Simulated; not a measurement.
**GeNH2 (quartet): inputs that go wrong at distance Ge1–N2 = 6.631 Å**

2 inputs are run for GeNH2 (quartet) as typed; the log has to tell whether the result can be used and what must change.

Method: the settings change from run to run; program: unnamed code, Gaussian basis.

32 further runs of the same task are left out: 4 for a known fault of the program, 3 for a mislabelled method, 17 that didn't finish, 8 set aside as unsound or not needed.

## 1. What is computed

The geometry derives from a PBE0/def2-TZVP stationary point (not a proven minimum). One bond is set to the value named and the two fragments are kept rigid. No spin-orbit coupling is included. The filled d shell of Ge may be among the frozen orbitals whatever the setting's name suggests; the logs give the count.

4 atoms, charge 0, spin multiplicity 4.

Atoms are counted from 1 here; the program's logs count them from 0.

Bond lengths: Ge1–H3 1.558 Å, N2–H4 1.027 Å.

As a file:

```xyz
4
GeH2N
Ge   -0.0991    0.5471    3.2316
N    -0.3624   -0.1952   -3.3524
H     0.1829   -0.8156    3.9317
H     0.2786    0.4636   -3.8108
```

## 2. Try 1

Input file in.yaml:

```yaml
crystal:
  periodic: [false, false, false]
  atoms:
    - {symbol: Ge, position_ang: [-0.099060, 0.547129, 3.231612]}
    - {symbol: N, position_ang: [-0.362421, -0.195167, -3.352444]}
    - {symbol: H, position_ang: [0.182877, -0.815574, 3.931658]}
    - {symbol: H, position_ang: [0.278605, 0.463612, -3.810826]}
basis:
  gaussian: {orbitals: cc-pVDZ}
magnetization: {spin_polarized: true, initial_magnetization: 3}
correlation: {method: ccsd, electrons: outside_noble_gas, diis_vectors: 1}
scf: {lower_state_search: light}
output: {forces: true}
```

Run with:

```console
$ dft run in.yaml --threads 1 --pin off --events-out ev --progress --plain --max-ram 2393MiB
```

The log of the run:

```text
Functional definition: HF
  name "HF"
  cite "Fock, Z. Phys. 61, 126 (1930) doi:10.1007/BF01340294"
  parent pbe
  exchange = exact_x
  correlation = 0
551 factors; integrals over basis functions are off by at most 1.2e-3 eV
mean field evaluation 1: about -57982.1417 eV, gradient 9.1e0 eV
mean field evaluation 2: about -57982.1616 eV, gradient 9.1e0 eV
mean field evaluation 4: about -57982.8045 eV, gradient 7.0e-1 eV
mean field evaluation 8: about -57982.8120 eV, gradient 2.5e-2 eV
mean field evaluation 16: about -57982.8125 eV, gradient 1.8e-6 eV
mean field evaluation 32: about -57982.8067 eV, gradient 6.5e-3 eV
mean field evaluation 64: about -57982.7318 eV, gradient 2.5e0 eV
mean field evaluation 96: about -57982.8122 eV, gradient 4.0e-2 eV
mean field evaluation 128: about -57982.8057 eV, gradient 1.2e-1 eV
mean field evaluation 160: about -57980.7201 eV, gradient 2.1e-2 eV
mean field evaluation 192: about -57980.4473 eV, gradient 1.7e-3 eV
mean field evaluation 224: about -57982.8057 eV, gradient 6.7e-3 eV
mean field evaluation 256: about -57980.6610 eV, gradient 1.2e0 eV
mean field evaluation 288: about -57980.4442 eV, gradient 3.8e-1 eV
mean field evaluation 320: about -57982.3800 eV, gradient 5.3e0 eV
mean field evaluation 352: about -57980.3535 eV, gradient 5.8e0 eV
mean field evaluation 384: about -57980.4447 eV, gradient 2.3e-1 eV
mean field evaluation 416: about -57980.4118 eV, gradient 3.8e-1 eV
mean field -57982.81246921 eV, -2130.8290560816 hartree, gradient 1.5e-8 eV, S^2 3.774878; 19 other end points of the search recorded, 0 dependent functions left out
determinant -57982.81246921 eV, -2130.8290560816 hartree, with singles and doubles -57988.39281936 eV, -2131.0341301671 hartree
determinant -57982.80507887 eV, -2130.8287844916 hartree, with singles and doubles -57988.38637528 eV, -2131.0338933515 hartree
determinant -57980.72014845 eV, -2130.7521647119 hartree, with singles and doubles -57986.04050409 eV, -2130.9476841752 hartree
determinant -57980.46868894 eV, -2130.7429237452 hartree, with singles and doubles -57985.86935539 eV, -2130.9413945766 hartree
determinant -57980.44727681 eV, -2130.7421368640 hartree, with singles and doubles -57985.97806329 eV, -2130.9453895184 hartree
determinant -57980.44726176 eV, -2130.7421363111 hartree, with singles and doubles -57985.97808250 eV, -2130.9453902242 hartree
determinant -57980.44723889 eV, -2130.7421354704 hartree, with singles and doubles -57985.97818354 eV, -2130.9453939373 hartree
determinant -57982.81246921 eV, -2130.8290560816 hartree, with singles and doubles -57988.39301494 eV, -2131.0341373544 hartree
determinant -57982.80507887 eV, -2130.8287844916 hartree, with singles and doubles -57988.38656106 eV, -2131.0339001788 hartree
15 core orbitals not correlated: weight in the atoms' cores, before any rotation towards them, 1.000 or more for the frozen orbitals, at most 0.000 for the correlated occupied ones
[... 1 line left out ...]
second order -4.46516515 eV of doubles, -0.00000000 eV of singles
[... 331 lines left out ...]
the amplitudes didn't converge, or were refused; trying again from first-order amplitudes
[... 335 lines left out ...]
Error: not converged in 300 cycles: update norm 3.986e-9, energy change 1.155e-14 eV
```

It took 33 s on 1 thread of Arm Neoverse V1, shared host.

What is wrong: The run did not converge. It says: «not converged in 300 cycles: update norm 3.986e-9, energy change 1.155e-14 eV». 

## 3. Try 2

Input file in.yaml:

```yaml
crystal:
  periodic: [false, false, false]
  atoms:
    - {symbol: Ge, position_ang: [-0.099060, 0.547129, 3.231612]}
    - {symbol: N, position_ang: [-0.362421, -0.195167, -3.352444]}
    - {symbol: H, position_ang: [0.182877, -0.815574, 3.931658]}
    - {symbol: H, position_ang: [0.278605, 0.463612, -3.810826]}
basis:
  gaussian: {orbitals: cc-pVDZ}
magnetization: {spin_polarized: false, initial_magnetization: 3}
correlation: {active_space: {ras: {orbitals: [4, 3, 29], electrons: 8, max_holes: 2, max_particles: 2}, fixed_orbitals: true}}
scf: {lower_state_search: light}
output: {forces: true}
```

Launched as before.

The log of the run:

```text
Functional definition: HF
  name "HF"
  cite "Fock, Z. Phys. 61, 126 (1930) doi:10.1007/BF01340294"
  parent pbe
  exchange = exact_x
  correlation = 0
551 factors; integrals over basis functions are off by at most 1.2e-3 eV
mean field evaluation 1: about -57981.9833 eV, gradient 1.0e1 eV
mean field evaluation 2: about -57981.9965 eV, gradient 1.0e1 eV
mean field evaluation 4: about -57982.5191 eV, gradient 8.0e-1 eV
mean field evaluation 8: about -57982.5280 eV, gradient 1.9e-1 eV
mean field evaluation 16: about -57982.5290 eV, gradient 2.8e-5 eV
mean field evaluation 32: about -57982.5289 eV, gradient 1.5e-2 eV
mean field evaluation 64: about -57982.5289 eV, gradient 1.1e-3 eV
mean field -57982.52896894 eV, -2130.8186376388 hartree, gradient 1.6e-8 eV, S^2 3.750000; 4 other end points of the search recorded, 0 dependent functions left out
reference -57982.52896894 eV, -2130.8186376388 hartree; 22, 19 occupied and 29, 32 virtual orbitals, 551 factors
Error: 8 electrons in 36 orbitals form no window around the highest filled level of the reference
```

It took 1.6 s on 1 thread of Arm Neoverse V1, shared host.

What is wrong: The run stopped with an error. The electron count of the restricted space is wrong. Cure: count the correlated electrons again.

## 4. How the runs ended

```csv
try,level,ended,cause,time
1,CCSD on UHF/cc-pVDZ,not converged,"not converged in 300 cycles: update norm 3.986e-9, energy change 1.155e-14 eV",33 s
2,CISD/cc-pVDZ,stopped by an error,the electron count of the restricted space is wrong,1.6 s
```

1 not converged, 1 stopped by an error.
